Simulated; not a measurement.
# WH (sextet): B2PLYP, RPA-PBE over a scan of the distance W1–H2, def2-SVP

How well do these functionals follow the top wave-function level for WH (sextet) over a scan of the distance W1–H2?

Method: def2-SVP, all electrons in the functionals, frozen cores in the correlation of double hybrids and RPA; program: unnamed code, Gaussian basis.

To be run: B2PLYP, RPA-PBE, at 1.373 Å; 1.538 Å; 1.713 Å; 1.914 Å; 2.068 Å; 2.320 Å; 2.707 Å; 3.102 Å; 3.833 Å; 4.736 Å; 5.893 Å.

14 further runs of the same task are left out: 2 for a known fault of the program, 10 that didn't finish, 2 set aside as unsound or not needed.

### Step 1. The system

The geometry derives from a PBE0/def2-TZVP stationary point (not a proven minimum). One bond is set to the value named and the two fragments are kept rigid. No spin-orbit coupling is included. Elements past krypton take def2 core potentials.

2 atoms, charge 0, spin multiplicity 6.

Atoms are counted from 1 here; the program's logs count them from 0.

Bond lengths: W1–H2 1.713 Å.

No dispersion term is added.

The geometry shown and the zero of energy belong to the point 1.713 Å. The yardstick, FCI, and other wave-function levels (R restricted, U unrestricted, valence and pair active spaces) come from earlier runs.

### Step 2. B2PLYP, 1.373 Å

in.yaml

```yaml
crystal:
  periodic: [false, false, false]
  atoms:
    - {symbol: W, position_ang: [0.000000, 0.000000, 0.000000]}
    - {symbol: H, position_ang: [0.000000, 0.000000, 1.373000]}
basis:
  gaussian: {orbitals: def2-SVP}
magnetization: {spin_polarized: true, initial_magnetization: 5}
hamiltonian: {xc: {name: B2PLYP}}
correlation: {electrons: outside_noble_gas}
```

Started as:

```console
$ dft run in.yaml --threads 1 --pin off --events-out ev --progress --plain --max-ram 2393MiB
```

The program printed:

```text
Functional definition: B2PLYP
  name "B2PLYP"
  cite "Grimme, J. Chem. Phys. 124, 034108 (2006) doi:10.1063/1.2148954"
  cite "Becke, Phys. Rev. A 38, 3098 (1988) doi:10.1103/PhysRevA.38.3098"
  cite "Lee, Yang & Parr, Phys. Rev. B 37, 785 (1988) doi:10.1103/PhysRevB.37.785"
  parameter a = 0.53
  parameter c = 0.27
  exchange = (1 - a)*b88_x + a*exact_x
  correlation = (1 - c)*lyp_c + c*(mp2_os + mp2_ss)
370 factors; integrals over basis functions are off by at most 6.3e-4 eV
mean field evaluation 1: about -1828.7124 eV, gradient 1.3e1 eV
mean field evaluation 2: about -1828.7145 eV, gradient 1.3e1 eV
mean field evaluation 4: about -1829.6837 eV, gradient 7.8e-1 eV
mean field evaluation 8: about -1829.6983 eV, gradient 3.8e-2 eV
mean field evaluation 16: about -1829.6983 eV, gradient 2.2e-5 eV
mean field -1829.69832414 eV, -67.2401731981 hartree, gradient 3.4e-6 eV, S^2 8.759392; 0 other end points of the search recorded, 0 dependent functions left out
4 core orbitals not correlated: weight in the atoms' cores, before any rotation towards them, 0.997 or more for the frozen orbitals, at most 0.002 for the correlated occupied ones
reference -1829.69843509 eV, -67.2401772756 hartree; 6, 1 occupied and 27, 32 virtual orbitals, 370 factors
second order -2.97208715 eV of doubles, -0.00000000 eV of singles
Total energy: -1830.50089862 eV, -67.2696672664 hartree
```

Run time: 1.1 s. Hardware: 1 thread of Arm Neoverse V2, shared host.

From the report: ⟨S²⟩ of the determinant 8.759 (pure sextet: 8.75).

### Step 3. B2PLYP, 1.538 Å

Changes to in.yaml since step 2:

```diff
@@ -4,3 +4,3 @@
     - {symbol: W, position_ang: [0.000000, 0.000000, 0.000000]}
-    - {symbol: H, position_ang: [0.000000, 0.000000, 1.373000]}
+    - {symbol: H, position_ang: [0.000000, 0.000000, 1.538000]}
 basis:
```

Launched as before.

The program printed (excerpt; [...] marks lines left out):

```text
Functional definition: B2PLYP
  name "B2PLYP"
  cite "Grimme, J. Chem. Phys. 124, 034108 (2006) doi:10.1063/1.2148954"
  cite "Becke, Phys. Rev. A 38, 3098 (1988) doi:10.1103/PhysRevA.38.3098"
  cite "Lee, Yang & Parr, Phys. Rev. B 37, 785 (1988) doi:10.1103/PhysRevB.37.785"
[...]
370 factors; integrals over basis functions are off by at most 1.1e-3 eV
[...]
mean field -1830.81291023 eV, -67.2811334813 hartree, gradient 4.0e-6 eV, S^2 8.763161; 0 other end points of the search recorded, 0 dependent functions left out
4 core orbitals not correlated: weight in the atoms' cores, before any rotation towards them, 0.999 or more for the frozen orbitals, at most 0.001 for the correlated occupied ones
reference -1830.81302211 eV, -67.2811375929 hartree; 6, 1 occupied and 27, 32 virtual orbitals, 370 factors
second order -2.88933970 eV of doubles, -0.00000000 eV of singles
Total energy: -1831.59314383 eV, -67.3098065374 hartree
```

It took 1.1 s on 1 thread of Arm Neoverse V2, shared host.

From the report: ⟨S²⟩ of the determinant 8.763 (pure sextet: 8.75).

### Step 4. B2PLYP, 1.713 Å

Changes to in.yaml since step 3:

```diff
@@ -4,3 +4,3 @@
     - {symbol: W, position_ang: [0.000000, 0.000000, 0.000000]}
-    - {symbol: H, position_ang: [0.000000, 0.000000, 1.538000]}
+    - {symbol: H, position_ang: [0.000000, 0.000000, 1.712600]}
 basis:
```

Launched as before.

The program printed (excerpt; [...] marks lines left out):

```text
Functional definition: B2PLYP
  name "B2PLYP"
  cite "Grimme, J. Chem. Phys. 124, 034108 (2006) doi:10.1063/1.2148954"
  cite "Becke, Phys. Rev. A 38, 3098 (1988) doi:10.1103/PhysRevA.38.3098"
  cite "Lee, Yang & Parr, Phys. Rev. B 37, 785 (1988) doi:10.1103/PhysRevB.37.785"
[...]
372 factors; integrals over basis functions are off by at most 1.1e-3 eV
[...]
mean field -1831.12633662 eV, -67.2926516888 hartree, gradient 5.9e-6 eV, S^2 8.768673; 0 other end points of the search recorded, 0 dependent functions left out
4 core orbitals not correlated: weight in the atoms' cores, before any rotation towards them, 0.999 or more for the frozen orbitals, at most 0.000 for the correlated occupied ones
reference -1831.12645019 eV, -67.2926558626 hartree; 6, 1 occupied and 27, 32 virtual orbitals, 372 factors
second order -2.81005358 eV of doubles, -0.00000000 eV of singles
Total energy: -1831.88516466 eV, -67.3205381049 hartree
```

Wall time 1.1 s (1 thread of Arm Neoverse V2, shared host).

From the report: ⟨S²⟩ of the determinant 8.769 (pure sextet: 8.75).

### Step 5. B2PLYP, 1.914 Å

Changes to in.yaml since step 4:

```diff
@@ -4,3 +4,3 @@
     - {symbol: W, position_ang: [0.000000, 0.000000, 0.000000]}
-    - {symbol: H, position_ang: [0.000000, 0.000000, 1.712600]}
+    - {symbol: H, position_ang: [0.000000, 0.000000, 1.914000]}
 basis:
```

The command is unchanged.

The program printed (excerpt; [...] marks lines left out):

```text
Functional definition: B2PLYP
  name "B2PLYP"
  cite "Grimme, J. Chem. Phys. 124, 034108 (2006) doi:10.1063/1.2148954"
  cite "Becke, Phys. Rev. A 38, 3098 (1988) doi:10.1103/PhysRevA.38.3098"
  cite "Lee, Yang & Parr, Phys. Rev. B 37, 785 (1988) doi:10.1103/PhysRevB.37.785"
[...]
370 factors; integrals over basis functions are off by at most 1.6e-3 eV
[...]
mean field -1830.94138562 eV, -67.2858548651 hartree, gradient 3.7e-6 eV, S^2 8.779536; 0 other end points of the search recorded, 0 dependent functions left out
4 core orbitals not correlated: weight in the atoms' cores, before any rotation towards them, 1.000 or more for the frozen orbitals, at most 0.000 for the correlated occupied ones
reference -1830.94150088 eV, -67.2858591005 hartree; 6, 1 occupied and 27, 32 virtual orbitals, 370 factors
second order -2.73955446 eV of doubles, -0.00000000 eV of singles
Total energy: -1831.68118058 eV, -67.3130418282 hartree
```

Run time: 1.1 s. Hardware: 1 thread of Arm Neoverse V2, shared host.

From the report: ⟨S²⟩ of the determinant 8.780 (pure sextet: 8.75).

From 1.713 Å: +0.204 eV.

### Step 6. B2PLYP, 2.068 Å

Changes to in.yaml since step 5:

```diff
@@ -4,3 +4,3 @@
     - {symbol: W, position_ang: [0.000000, 0.000000, 0.000000]}
-    - {symbol: H, position_ang: [0.000000, 0.000000, 1.914000]}
+    - {symbol: H, position_ang: [0.000000, 0.000000, 2.068000]}
 basis:
```

Same command.

The program printed (excerpt; [...] marks lines left out):

```text
Functional definition: B2PLYP
  name "B2PLYP"
  cite "Grimme, J. Chem. Phys. 124, 034108 (2006) doi:10.1063/1.2148954"
  cite "Becke, Phys. Rev. A 38, 3098 (1988) doi:10.1103/PhysRevA.38.3098"
  cite "Lee, Yang & Parr, Phys. Rev. B 37, 785 (1988) doi:10.1103/PhysRevB.37.785"
[...]
370 factors; integrals over basis functions are off by at most 1.4e-3 eV
[...]
mean field -1830.61911172 eV, -67.2740115175 hartree, gradient 4.8e-6 eV, S^2 8.796718; 2 other end points of the search recorded, 0 dependent functions left out
4 core orbitals not correlated: weight in the atoms' cores, before any rotation towards them, 1.000 or more for the frozen orbitals, at most 0.000 for the correlated occupied ones
reference -1830.61922783 eV, -67.2740157845 hartree; 6, 1 occupied and 27, 32 virtual orbitals, 370 factors
second order -2.69797615 eV of doubles, -0.00000000 eV of singles
Total energy: -1831.34768139 eV, -67.3007859590 hartree
```

Run time: 1.3 s. Hardware: 1 thread of Arm Neoverse V2, shared host.

From the report: ⟨S²⟩ of the determinant 8.797 (pure sextet: 8.75).

From 1.713 Å: +0.537 eV.

### Step 7. B2PLYP, 2.320 Å

Changes to in.yaml since step 6:

```diff
@@ -4,3 +4,3 @@
     - {symbol: W, position_ang: [0.000000, 0.000000, 0.000000]}
-    - {symbol: H, position_ang: [0.000000, 0.000000, 2.068000]}
+    - {symbol: H, position_ang: [0.000000, 0.000000, 2.320000]}
 basis:
```

The command is unchanged.

The program printed (excerpt; [...] marks lines left out):

```text
Functional definition: B2PLYP
  name "B2PLYP"
  cite "Grimme, J. Chem. Phys. 124, 034108 (2006) doi:10.1063/1.2148954"
  cite "Becke, Phys. Rev. A 38, 3098 (1988) doi:10.1103/PhysRevA.38.3098"
  cite "Lee, Yang & Parr, Phys. Rev. B 37, 785 (1988) doi:10.1103/PhysRevB.37.785"
[...]
368 factors; integrals over basis functions are off by at most 1.5e-3 eV
[...]
mean field -1829.99662046 eV, -67.2511353856 hartree, gradient 7.6e-6 eV, S^2 8.900407; 6 other end points of the search recorded, 0 dependent functions left out
4 core orbitals not correlated: weight in the atoms' cores, before any rotation towards them, 1.000 or more for the frozen orbitals, at most 0.000 for the correlated occupied ones
reference -1829.99673769 eV, -67.2511396939 hartree; 6, 1 occupied and 27, 32 virtual orbitals, 368 factors
second order -2.57630756 eV of doubles, -0.00000000 eV of singles
Total energy: -1830.69234074 eV, -67.2767026342 hartree
```

Run time: 1.7 s. Hardware: 1 thread of Arm Neoverse V2, shared host.

From the report: ⟨S²⟩ of the determinant 8.900 (pure sextet: 8.75).

From 1.713 Å: +1.193 eV.

### Step 8. B2PLYP, 2.707 Å

Changes to in.yaml since step 7:

```diff
@@ -4,3 +4,3 @@
     - {symbol: W, position_ang: [0.000000, 0.000000, 0.000000]}
-    - {symbol: H, position_ang: [0.000000, 0.000000, 2.320000]}
+    - {symbol: H, position_ang: [0.000000, 0.000000, 2.707000]}
 basis:
```

Launched as before.

The program printed (excerpt; [...] marks lines left out):

```text
Functional definition: B2PLYP
  name "B2PLYP"
  cite "Grimme, J. Chem. Phys. 124, 034108 (2006) doi:10.1063/1.2148954"
  cite "Becke, Phys. Rev. A 38, 3098 (1988) doi:10.1103/PhysRevA.38.3098"
  cite "Lee, Yang & Parr, Phys. Rev. B 37, 785 (1988) doi:10.1103/PhysRevB.37.785"
[...]
368 factors; integrals over basis functions are off by at most 3.8e-4 eV
[...]
mean field -1828.95027020 eV, -67.2126827230 hartree, gradient 6.4e-6 eV, S^2 8.857893; 4 other end points of the search recorded, 0 dependent functions left out
4 core orbitals not correlated: weight in the atoms' cores, before any rotation towards them, 1.000 or more for the frozen orbitals, at most 0.000 for the correlated occupied ones
reference -1828.95038495 eV, -67.2126869399 hartree; 6, 1 occupied and 27, 32 virtual orbitals, 368 factors
second order -2.53404228 eV of doubles, -0.00000000 eV of singles
Total energy: -1829.63457637 eV, -67.2378305107 hartree
```

Run time: 1.7 s. Hardware: 1 thread of Arm Neoverse V2, shared host.

From the report: ⟨S²⟩ of the determinant 8.858 (pure sextet: 8.75).

From 1.713 Å: +2.251 eV.

### Step 9. B2PLYP, 3.102 Å

Changes to in.yaml since step 8:

```diff
@@ -4,3 +4,3 @@
     - {symbol: W, position_ang: [0.000000, 0.000000, 0.000000]}
-    - {symbol: H, position_ang: [0.000000, 0.000000, 2.707000]}
+    - {symbol: H, position_ang: [0.000000, 0.000000, 3.102000]}
 basis:
```

Launched as before.

The program printed (excerpt; [...] marks lines left out):

```text
Functional definition: B2PLYP
  name "B2PLYP"
  cite "Grimme, J. Chem. Phys. 124, 034108 (2006) doi:10.1063/1.2148954"
  cite "Becke, Phys. Rev. A 38, 3098 (1988) doi:10.1103/PhysRevA.38.3098"
  cite "Lee, Yang & Parr, Phys. Rev. B 37, 785 (1988) doi:10.1103/PhysRevB.37.785"
[...]
368 factors; integrals over basis functions are off by at most 3.1e-4 eV
[...]
mean field -1828.51446743 eV, -67.1966672663 hartree, gradient 7.1e-6 eV, S^2 8.968386; 6 other end points of the search recorded, 0 dependent functions left out
4 core orbitals not correlated: weight in the atoms' cores, before any rotation towards them, 1.000 or more for the frozen orbitals, at most 0.000 for the correlated occupied ones
reference -1828.51458524 eV, -67.1966715960 hartree; 6, 1 occupied and 27, 32 virtual orbitals, 368 factors
second order -2.26795784 eV of doubles, -0.00000000 eV of singles
Total energy: -1829.12693386 eV, -67.2191749926 hartree
```

It took 2.9 s on 1 thread of Arm Neoverse V2, shared host.

From the report: ⟨S²⟩ of the determinant 8.968 (pure sextet: 8.75).

From 1.713 Å: +2.758 eV.

### Step 10. B2PLYP, 3.833 Å

Changes to in.yaml since step 9:

```diff
@@ -4,3 +4,3 @@
     - {symbol: W, position_ang: [0.000000, 0.000000, 0.000000]}
-    - {symbol: H, position_ang: [0.000000, 0.000000, 3.102000]}
+    - {symbol: H, position_ang: [0.000000, 0.000000, 3.833000]}
 basis:
```

Launched as before.

The program printed (excerpt; [...] marks lines left out):

```text
Functional definition: B2PLYP
  name "B2PLYP"
  cite "Grimme, J. Chem. Phys. 124, 034108 (2006) doi:10.1063/1.2148954"
  cite "Becke, Phys. Rev. A 38, 3098 (1988) doi:10.1103/PhysRevA.38.3098"
  cite "Lee, Yang & Parr, Phys. Rev. B 37, 785 (1988) doi:10.1103/PhysRevB.37.785"
[...]
368 factors; integrals over basis functions are off by at most 5.5e-4 eV
[...]
mean field -1828.29545510 eV, -67.1886187119 hartree, gradient 3.6e-6 eV, S^2 8.940567; 7 other end points of the search recorded, 0 dependent functions left out
4 core orbitals not correlated: weight in the atoms' cores, before any rotation towards them, 1.000 or more for the frozen orbitals, at most 0.000 for the correlated occupied ones
reference -1828.29558122 eV, -67.1886233466 hartree; 6, 1 occupied and 27, 32 virtual orbitals, 368 factors
second order -2.22824234 eV of doubles, -0.00000000 eV of singles
Total energy: -1828.89720665 eV, -67.2107326734 hartree
```

Run time: 7 s. Hardware: 1 thread of Arm Neoverse V2, shared host.

From the report: ⟨S²⟩ of the determinant 8.941 (pure sextet: 8.75).

From 1.713 Å: +2.988 eV.

### Step 11. B2PLYP, 4.736 Å

Changes to in.yaml since step 10:

```diff
@@ -4,3 +4,3 @@
     - {symbol: W, position_ang: [0.000000, 0.000000, 0.000000]}
-    - {symbol: H, position_ang: [0.000000, 0.000000, 3.833000]}
+    - {symbol: H, position_ang: [0.000000, 0.000000, 4.736000]}
 basis:
```

The command is unchanged.

The program printed (excerpt; [...] marks lines left out):

```text
Functional definition: B2PLYP
  name "B2PLYP"
  cite "Grimme, J. Chem. Phys. 124, 034108 (2006) doi:10.1063/1.2148954"
  cite "Becke, Phys. Rev. A 38, 3098 (1988) doi:10.1103/PhysRevA.38.3098"
  cite "Lee, Yang & Parr, Phys. Rev. B 37, 785 (1988) doi:10.1103/PhysRevB.37.785"
[...]
368 factors; integrals over basis functions are off by at most 4.6e-4 eV
[...]
mean field -1828.25758014 eV, -67.1872268328 hartree, gradient 1.4e-6 eV, S^2 8.920864; 9 other end points of the search recorded, 0 dependent functions left out
4 core orbitals not correlated: weight in the atoms' cores, before any rotation towards them, 1.000 or more for the frozen orbitals, at most 0.000 for the correlated occupied ones
reference -1828.25771544 eV, -67.1872318049 hartree; 6, 1 occupied and 27, 32 virtual orbitals, 368 factors
second order -2.23178737 eV of doubles, -0.00000000 eV of singles
Total energy: -1828.86029803 eV, -67.2093763066 hartree
```

Wall time 13 s (1 thread of Arm Neoverse V2, shared host).

From the report: ⟨S²⟩ of the determinant 8.921 (pure sextet: 8.75).

From 1.713 Å: +3.025 eV.

### Step 12. B2PLYP, 5.893 Å

Changes to in.yaml since step 11:

```diff
@@ -4,3 +4,3 @@
     - {symbol: W, position_ang: [0.000000, 0.000000, 0.000000]}
-    - {symbol: H, position_ang: [0.000000, 0.000000, 4.736000]}
+    - {symbol: H, position_ang: [0.000000, 0.000000, 5.893000]}
 basis:
```

The command is unchanged.

The program printed (excerpt; [...] marks lines left out):

```text
Functional definition: B2PLYP
  name "B2PLYP"
  cite "Grimme, J. Chem. Phys. 124, 034108 (2006) doi:10.1063/1.2148954"
  cite "Becke, Phys. Rev. A 38, 3098 (1988) doi:10.1103/PhysRevA.38.3098"
  cite "Lee, Yang & Parr, Phys. Rev. B 37, 785 (1988) doi:10.1103/PhysRevB.37.785"
[...]
368 factors; integrals over basis functions are off by at most 3.9e-4 eV
[...]
mean field -1828.25205505 eV, -67.1870237894 hartree, gradient 9.0e-11 eV, S^2 8.917052; 8 other end points of the search recorded, 0 dependent functions left out
4 core orbitals not correlated: weight in the atoms' cores, before any rotation towards them, 1.000 or more for the frozen orbitals, at most 0.000 for the correlated occupied ones
reference -1828.25221103 eV, -67.1870295216 hartree; 6, 1 occupied and 27, 32 virtual orbitals, 368 factors
second order -2.23182053 eV of doubles, -0.00000000 eV of singles
Total energy: -1828.85480258 eV, -67.2091743524 hartree
```

It took 39 s on 1 thread of Arm Neoverse V2, shared host.

From the report: ⟨S²⟩ of the determinant 8.917 (pure sextet: 8.75).

From 1.713 Å: +3.030 eV.

### Step 13. RPA-PBE, 1.373 Å

in.yaml

```yaml
crystal:
  periodic: [false, false, false]
  atoms:
    - {symbol: W, position_ang: [0.000000, 0.000000, 0.000000]}
    - {symbol: H, position_ang: [0.000000, 0.000000, 1.373000]}
basis:
  gaussian: {orbitals: def2-SVP}
magnetization: {spin_polarized: true, initial_magnetization: 5}
hamiltonian: {xc: {name: PBE}}
correlation: {method: rpa, electrons: outside_noble_gas}
```

The command is unchanged.

The program printed (excerpt; [...] marks lines left out):

```text
Functional definition: PBE
  name "PBE"
  cite "Perdew, Burke & Ernzerhof, Phys. Rev. Lett. 77, 3865 (1996) doi:10.1103/PhysRevLett.77.3865"
  parent pbe
[...]
370 factors; integrals over basis functions are off by at most 6.3e-4 eV
[...]
mean field -1837.26431633 eV, -67.5182182827 hartree, gradient 1.2e-6 eV, S^2 8.756355; 0 other end points of the search recorded, 0 dependent functions left out
4 core orbitals not correlated: weight in the atoms' cores, before any rotation towards them, 0.998 or more for the frozen orbitals, at most 0.002 for the correlated occupied ones
reference -1818.81411579 eV, -66.8401859187 hartree; 6, 1 occupied and 27, 32 virtual orbitals, 370 factors
Total energy: -1823.82631404 eV, -67.0243808072 hartree
```

Run time: 1.2 s. Hardware: 1 thread of Arm Neoverse V2, shared host.

From the report: ⟨S²⟩ of the determinant 8.756 (pure sextet: 8.75).

### Step 14. RPA-PBE, 1.538 Å

Changes to in.yaml since step 13:

```diff
@@ -4,3 +4,3 @@
     - {symbol: W, position_ang: [0.000000, 0.000000, 0.000000]}
-    - {symbol: H, position_ang: [0.000000, 0.000000, 1.373000]}
+    - {symbol: H, position_ang: [0.000000, 0.000000, 1.538000]}
 basis:
```

The command is unchanged.

The program printed (excerpt; [...] marks lines left out):

```text
Functional definition: PBE
  name "PBE"
  cite "Perdew, Burke & Ernzerhof, Phys. Rev. Lett. 77, 3865 (1996) doi:10.1103/PhysRevLett.77.3865"
  parent pbe
[...]
370 factors; integrals over basis functions are off by at most 1.1e-3 eV
[...]
mean field -1838.33371288 eV, -67.5575178809 hartree, gradient 1.8e-6 eV, S^2 8.759971; 0 other end points of the search recorded, 0 dependent functions left out
4 core orbitals not correlated: weight in the atoms' cores, before any rotation towards them, 0.999 or more for the frozen orbitals, at most 0.000 for the correlated occupied ones
reference -1819.96097574 eV, -66.8823322446 hartree; 6, 1 occupied and 27, 32 virtual orbitals, 370 factors
Total energy: -1824.96415775 eV, -67.0661957921 hartree
```

It took 1.2 s on 1 thread of Arm Neoverse V2, shared host.

From the report: ⟨S²⟩ of the determinant 8.760 (pure sextet: 8.75).

### Step 15. RPA-PBE, 1.713 Å

Changes to in.yaml since step 14:

```diff
@@ -4,3 +4,3 @@
     - {symbol: W, position_ang: [0.000000, 0.000000, 0.000000]}
-    - {symbol: H, position_ang: [0.000000, 0.000000, 1.538000]}
+    - {symbol: H, position_ang: [0.000000, 0.000000, 1.712600]}
 basis:
```

Same command.

The program printed (excerpt; [...] marks lines left out):

```text
Functional definition: PBE
  name "PBE"
  cite "Perdew, Burke & Ernzerhof, Phys. Rev. Lett. 77, 3865 (1996) doi:10.1103/PhysRevLett.77.3865"
  parent pbe
[...]
372 factors; integrals over basis functions are off by at most 1.1e-3 eV
[...]
mean field -1838.61875365 eV, -67.5679929360 hartree, gradient 3.0e-6 eV, S^2 8.765854; 0 other end points of the search recorded, 0 dependent functions left out
4 core orbitals not correlated: weight in the atoms' cores, before any rotation towards them, 1.000 or more for the frozen orbitals, at most 0.000 for the correlated occupied ones
reference -1820.29527975 eV, -66.8946176903 hartree; 6, 1 occupied and 27, 32 virtual orbitals, 372 factors
Total energy: -1825.28582918 eV, -67.0780169991 hartree
```

Wall time 1.2 s (1 thread of Arm Neoverse V2, shared host).

From the report: ⟨S²⟩ of the determinant 8.766 (pure sextet: 8.75).

### Step 16. RPA-PBE, 1.914 Å

Changes to in.yaml since step 15:

```diff
@@ -4,3 +4,3 @@
     - {symbol: W, position_ang: [0.000000, 0.000000, 0.000000]}
-    - {symbol: H, position_ang: [0.000000, 0.000000, 1.712600]}
+    - {symbol: H, position_ang: [0.000000, 0.000000, 1.914000]}
 basis:
```

Same command.

The program printed (excerpt; [...] marks lines left out):

```text
Functional definition: PBE
  name "PBE"
  cite "Perdew, Burke & Ernzerhof, Phys. Rev. Lett. 77, 3865 (1996) doi:10.1103/PhysRevLett.77.3865"
  parent pbe
[...]
370 factors; integrals over basis functions are off by at most 1.6e-3 eV
[...]
mean field -1838.42479957 eV, -67.5608652552 hartree, gradient 3.8e-6 eV, S^2 8.777229; 0 other end points of the search recorded, 0 dependent functions left out
4 core orbitals not correlated: weight in the atoms' cores, before any rotation towards them, 1.000 or more for the frozen orbitals, at most 0.000 for the correlated occupied ones
reference -1820.11984972 eV, -66.8881707555 hartree; 6, 1 occupied and 27, 32 virtual orbitals, 370 factors
Total energy: -1825.11144166 eV, -67.0716083761 hartree
```

Run time: 1.2 s. Hardware: 1 thread of Arm Neoverse V2, shared host.

From the report: ⟨S²⟩ of the determinant 8.777 (pure sextet: 8.75).

From 1.713 Å: +0.174 eV.

(Continued in part 2 of 2.)
